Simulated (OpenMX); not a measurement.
# Ga (I4/mmm) in OpenMX: notebook

Aim: see how the results for Ga move with the level of theory and the settings. Levels: LDA-PW92, PBE. Tasks: single point, atomic charges.

All numbers are computed with OpenMX 3.8.5; they aren't measurements. Logs are shortened: lines on timing, memory, paths and dates and some standing lists are left out, and cuts for length are marked.

### Step 1. Starting point

The structure is tetragonal, space group I4/mmm (No. 139). Conventional cell: a = 2.769 Å, b = 2.769 Å, c = 4.622 Å, α = 90.00°, β = 90.00°, γ = 90.00°. Around Ga (site symmetry 4/mmm) lie 12 Ga at 2.77 to 3.03 Å.

This isn't the form of Ga at room conditions, which is orthorhombic.

### Step 2. Single point, LDA-PW92, collinear spin, ferromagnetic start (volume scaled by 1.08)

File run.py:

```python
from ase.io import read
from ase.calculators.openmx import OpenMX

atoms = read('POSCAR')

def calculator():
    omx = OpenMX(
        label='Ga',
        command='openmx',
        nohup=True,
        xc='LSDA-PW',
        kpts=(13, 13, 13),
        system_currentdirectory='./',
        data_path='./DFT_DATA13',
        level_of_fileout=0,
        definition_of_atomic_species=[['Ga', 'Ga7.0-s3p2d2f1', 'Ga_CA13']],
        atoms_speciesandcoordinates_unit='Ang',
        atoms_speciesandcoordinates=[['1', 'Ga', '0', '0', '0', 6.75, 6.25]],
        scf_spinpolarization='on',
        scf_electronictemperature=580.226,
        scf_energycutoff=500.0,
        scf_maxiter=100,
        scf_eigenvaluesolver='band',
        scf_mixing_type='rmm-diisk',
        scf_init_mixing_weight=0.05,
        scf_min_mixing_weight=0.001,
        scf_max_mixing_weight=0.3,
        scf_mixing_history=25,
        scf_mixing_startpulay=8,
        scf_criterion=1e-08,
    )
    return omx

atoms.calc = calculator()
print('stress_eV_A3', atoms.get_stress().round(8).tolist())
print('forces_eV_A', atoms.get_forces().round(6).tolist())
print('energy_eV', round(atoms.get_potential_energy(), 6))
```

File POSCAR:

```
Ga
1.0
   -1.4203731067      1.4203731067      2.3712823007
    1.4203731067     -1.4203731067      2.3712823007
    1.4203731067      1.4203731067     -2.3712823007
Ga
1
Direct
    0.0000000000      0.0000000000      0.0000000000
```

Potentials or basis: OpenMX 2013 LDA set, Ga7.0-s3p2d2f1, grid cutoff 500 Ry.

Command:

```
$ python run.py > run.log
```

Standard output:

```text
Required cutoff energy (Ryd) for 3D-grids = 500.0000
      Used cutoff energy (Ryd) for 3D-grids = 476.5286, 476.5286, 499.3381
  Num. of grids of a-, b-, and c-axes = 32, 32, 27

  Num.Grid1.    32
  Num.Grid2.    32
  Num.Grid3.    27

  Cell_Volume =    129.135200137839 (Bohr^3)
  GridVol     =      0.004670688662 (Bohr^3)
  Cell vectors (bohr) of the grid cell (gtv)
    gtv_a = -0.083878624163,  0.083878624163,  0.140033555934
    gtv_b =  0.083878624163, -0.083878624163,  0.140033555934
    gtv_c =  0.099411702711,  0.099411702711, -0.165965695922
    |gtv_a| =  0.183522870429
    |gtv_b| =  0.183522870429
    |gtv_c| =  0.217508587175

***********************************************************

***********************************************************
                  SCF history at MD= 1
***********************************************************

   SCF=   1  NormRD=  1.000000000000  Uele= -7.874804291818
   SCF=   2  NormRD=  1.631981514085  Uele= -7.896855455603
   SCF=   3  NormRD=  1.610930434128  Uele= -7.901950441608
   SCF=   4  NormRD=  1.155639693483  Uele= -8.011708612849
   SCF=   5  NormRD=  0.831542001613  Uele= -8.073943128596
   SCF=   6  NormRD=  0.599409659532  Uele= -8.109520030647
   SCF=   7  NormRD=  0.432567420606  Uele= -8.130006592436
   SCF=   8  NormRD=  0.217304189802  Uele= -8.141890380286
   SCF=   9  NormRD=  0.026914689415  Uele= -8.161395313098
   SCF=  10  NormRD=  0.015668636413  Uele= -8.159600317938
   SCF=  11  NormRD=  0.007724404462  Uele= -8.159169166146
   SCF=  12  NormRD=  0.002667063542  Uele= -8.159244137645
   SCF=  13  NormRD=  0.000476134860  Uele= -8.159249579411
   SCF=  14  NormRD=  0.000126315120  Uele= -8.159252555126
   SCF=  15  NormRD=  0.000037814964  Uele= -8.159251647006
   SCF=  16  NormRD=  0.000007951040  Uele= -8.159251589042
   SCF=  17  NormRD=  0.000001034490  Uele= -8.159251568611
   SCF=  18  NormRD=  0.000000163530  Uele= -8.159251566901

***********************************************************
        Total energy (Hartree) at MD = 1
***********************************************************

  Uele.         -8.159251566901

  Ukin.         86.421561522349
  UH0.        -812.005634901712
  UH1.           0.001186330347
  Una.         -18.242733208596
  Unl.         -61.838917494742
  Uxc0.         -7.735463335601
  Uxc1.         -7.735463337539
  Ucore.       744.338401881138
  Uhub.          0.000000000000
  Ucs.           0.000000000000
  Uzs.           0.000000000000
  Uzo.           0.000000000000
  Uef.           0.000000000000
  UvdW           0.000000000000
  Utot.        -76.797062544355

  Note:
[... 19 lines left out ...]
  (see also PRB 72, 045121(2005) for the energy contributions)

  Chemical potential (Hartree)      -0.173661931754

***********************************************************
           Eigenvalues (Hartree) of SCF KS-eq.
***********************************************************

   Chemical Potential (Hatree) =  -0.17366193175386
   Number of States            =  13.00000000000009
   Eigenvalues
              Up-spin           Down-spin

   kloop=0
   k1=  -0.46154 k2=  -0.46154 k3=  -0.46154

    1   -0.72524821805391  -0.72524821526837
    2   -0.72159036944265  -0.72159036671551
    3   -0.71118202336570  -0.71118202113229
    4   -0.71058836173763  -0.71058835951306
    5   -0.71029877353259  -0.71029877135145
    6   -0.35340792367182  -0.35340790758531
    7   -0.26730547471230  -0.26730545701756
    8    0.02676548476211   0.02676550200137
    9    0.03639077942048   0.03639079659775
   10    0.29658994668632   0.29658996516231
   11    0.34928942545664   0.34928944265704
   12    1.03300454596941   1.03300456207973
   13    1.14950091709686   1.14950093409918
   14    1.37319904235001   1.37319905900336
   [... 12 higher levels ...]

   kloop=1
   k1=  -0.46154 k2=  -0.46154 k3=  -0.38461

    1   -0.72270557365523  -0.72270557094346
    2   -0.72005732732028  -0.72005732467951
    3   -0.71361397301779  -0.71361397066056
    4   -0.71206116967242  -0.71206116739691
    5   -0.71060127364497  -0.71060127145667
    6   -0.33101246831727  -0.33101245244946
    7   -0.24230854366667  -0.24230852598430
    8   -0.05220010728763  -0.05220008977375
    9   -0.03007005150896  -0.03007003391611
   10    0.43906188150294   0.43906189944858
   11    0.44292414677055   0.44292416351024
   12    0.83438983099379   0.83438984739949
   13    1.10425833064065   1.10425834674874
   14    1.21075578908551   1.21075580634060
   [... 12 higher levels ...]

   [... 1096 further k-points ...]

   kloop=1098
   k1=   0.00000 k2=  -0.00000 k3=   0.00000

    1   -0.72261354347185  -0.72261354083480
    2   -0.71702135306876  -0.71702135069361
    3   -0.71595134535691  -0.71595134295080
    4   -0.71594839587724  -0.71594839347113
    5   -0.71141138851687  -0.71141138626511
    6   -0.57292557317237  -0.57292555581574
    7    0.26278625979217   0.26278627361910
    8    0.27711919150865   0.27711920568777
    9    0.27712750657524   0.27712752075446
   10    0.45825608761219   0.45825610906899
   11    0.49560323478283   0.49560325267578
   12    0.51814835722033   0.51814837905006
   13    0.60639090889161   0.60639092724291
   14    0.60639778160186   0.60639779995285
   [... 12 higher levels ...]

***********************************************************
                   Mulliken populations
***********************************************************

  Total spin moment (muB)   0.000000130

                    Up spin      Down spin     Sum           Diff
      1   Ga      6.500000065  6.499999935  13.000000000   0.000000130

 Sum of MulP: up   =     6.50000 down          =     6.50000
              total=    13.00000 ideal(neutral)=    13.00000

  Decomposed Mulliken populations

    1   Ga          Up spin      Down spin     Sum           Diff
            multiple
  s           0    0.805039967  0.805039948   1.610079915   0.000000018
   sum over m      0.805039967  0.805039948   1.610079915   0.000000018
  s           1    0.012289614  0.012289612   0.024579225   0.000000002
   sum over m      0.012289614  0.012289612   0.024579225   0.000000002
  s           2   -0.003369623 -0.003369623  -0.006739246  -0.000000001
   sum over m     -0.003369623 -0.003369623  -0.006739246  -0.000000001
   sum over m+mul  0.813959957  0.813959937   1.627919894   0.000000020
  px          0    0.233739701  0.233739672   0.467479373   0.000000029
  py          0    0.233739954  0.233739926   0.467479880   0.000000029
  pz          0    0.223482344  0.223482324   0.446964668   0.000000019
   sum over m      0.690961998  0.690961922   1.381923921   0.000000076
  px          1   -0.004255098 -0.004255100  -0.008510199   0.000000002
  py          1   -0.004255092 -0.004255094  -0.008510186   0.000000002
  pz          1   -0.006298901 -0.006298902  -0.012597803   0.000000001
   sum over m     -0.014809092 -0.014809096  -0.029618188   0.000000005
   sum over m+mul  0.676152907  0.676152826   1.352305733   0.000000081
  d3z^2-r^2   0    0.998552431  0.998552431   1.997104862   0.000000000
  dx^2-y^2    0    0.998237172  0.998237171   1.996474343   0.000000001
  dxy         0    0.998288238  0.998288238   1.996576476   0.000000000
  dxz         0    0.998343599  0.998343599   1.996687199   0.000000000
  dyz         0    0.998343599  0.998343598   1.996687197   0.000000000
   sum over m      4.991765040  4.991765037   9.983530077   0.000000002
  d3z^2-r^2   1    0.005555219  0.005555217   0.011110436   0.000000002
  dx^2-y^2    1    0.014246320  0.014246316   0.028492636   0.000000005
  dxy         1    0.008392650  0.008392646   0.016785296   0.000000003
  dxz         1    0.003792606  0.003792602   0.007585207   0.000000004
  dyz         1    0.003792587  0.003792584   0.007585171   0.000000004
   sum over m      0.035779382  0.035779364   0.071558747   0.000000018
   sum over m+mul  5.027544422  5.027544401  10.055088823   0.000000020
  f5z^2-3r^2  0   -0.004787310 -0.004787312  -0.009574622   0.000000001
  f5xz^2-xr^2 0   -0.003115586 -0.003115586  -0.006231172   0.000000001
  f5yz^2-yr^2 0   -0.003115576 -0.003115576  -0.006231152   0.000000001
  fzx^2-zy^2  0   -0.002057091 -0.002057095  -0.004114187   0.000000004
  fxyz        0   -0.001685034 -0.001685034  -0.003370068   0.000000000
  fx^3-3*xy^2 0   -0.001448311 -0.001448312  -0.002896623   0.000000001
  f3yx^2-y^3  0   -0.001448313 -0.001448314  -0.002896627   0.000000001
   sum over m     -0.017657221 -0.017657229  -0.035314450   0.000000009
   sum over m+mul -0.017657221 -0.017657229  -0.035314450   0.000000009

***********************************************************
       xyz-coordinates (Ang) and forces (Hartree/Bohr)
***********************************************************

<coordinates.forces
  1
    1    Ga     0.00000   0.00000   0.00000   0.000000000001  0.000000000000 -0.000000000000
coordinates.forces>

***********************************************************
       Fractional coordinates of the final structure
***********************************************************

     1     Ga     0.00000000000000   0.00000000000000   0.00000000000000
```

It took 3.2 min on 1 thread of Intel Xeon 6975P-C (Granite Rapids), shared host; peak memory 0.66 GiB.

What came out:

```yaml
Free_energy: -2089.7590 eV
Pressure: -5.1 GPa
Band_gap_on_the_k_mesh: none (metal or under the smearing width)
Net_moment: 0.00 μB per cell
```

Levels at points of the mesh, in eV from the Fermi level:
Spin up:
| k point | band 4 | band 5 | band 6 | band 7 | band 8 | band 9 |
| --- | --- | --- | --- | --- | --- | --- |
| (0.00, 0.00, 0.00) | -14.76 | -14.63 | -10.86 | 11.88 | 12.27 | 12.27 |
Spin down:
```tsv
k point	band 4	band 5	band 6	band 7	band 8	band 9
(0.00, 0.00, 0.00)	-14.76	-14.63	-10.86	11.88	12.27	12.27
```

Caveat: the basis of atomic orbitals isn't converged, which shifts pressures, moduli and gaps.

### Step 3. Atomic charges, PBE, non-collinear spin, ferromagnetic start, spin-orbit coupling

File Ga.dat:

```
System.CurrrentDirectory             ./
System.Name                          Ga
DATA.PATH                            ./DFT_DATA13
level.of.stdout                      1
level.of.fileout                     1
Species.Number                       1
<Definition.of.Atomic.Species
  Ga  Ga7.0-s1p1d1           Ga_PBE13
Definition.of.Atomic.Species>

Atoms.Number                         1
Atoms.SpeciesAndCoordinates.Unit     Ang
<Atoms.SpeciesAndCoordinates
    1  Ga    0.0000000000    0.0000000000    0.0000000000   6.750  6.250     0.00    0.00    0.00    0.00  0  off
Atoms.SpeciesAndCoordinates>

Atoms.UnitVectors.Unit               Ang
<Atoms.UnitVectors
    -1.3843987196    1.3843987196    2.3112238365
     1.3843987196   -1.3843987196    2.3112238365
     1.3843987196    1.3843987196   -2.3112238365
Atoms.UnitVectors>

scf.XcType                           GGA-PBE
scf.SpinPolarization                 nc
scf.SpinOrbit.Coupling               on
scf.ElectronicTemperature            580.226
scf.energycutoff                     500.0
scf.maxIter                          100
scf.EigenvalueSolver                 band
scf.Kgrid                            9 9 9
scf.Mixing.Type                      rmm-diisk
scf.Init.Mixing.Weight               0.05
scf.Min.Mixing.Weight                0.001
scf.Max.Mixing.Weight                0.3
scf.Mixing.History                   25
scf.Mixing.StartPulay                8
scf.criterion                        1.0e-7
MD.Type                              nomd
Voronoi.charge                       on
Energy.Decomposition                 on
Voronoi.orbital.moment               on
```

Potentials or basis: OpenMX 2013 PBE set, Ga7.0-s1p1d1, grid cutoff 500 Ry.

Command:

```
$ openmx Ga.dat -nt 1 > Ga.std
```

Run time: 95 s. Hardware: 1 thread of Intel Xeon 6975P-C (Granite Rapids), shared host; peak memory 0.49 GiB.

These settings aren't checked as converged: the numbers below hold their error.

What came out:

| Quantity | Value |
| --- | --- |
| Free energy | -2090.1216 eV |
| Band gap on the k mesh | none (metal or under the smearing width) |
| Net moment | 0.00 μB per cell |

Caveat: total energies with and without spin-orbit coupling shouldn't be compared in this program; the basis of atomic orbitals isn't converged, which shifts pressures, moduli and gaps.
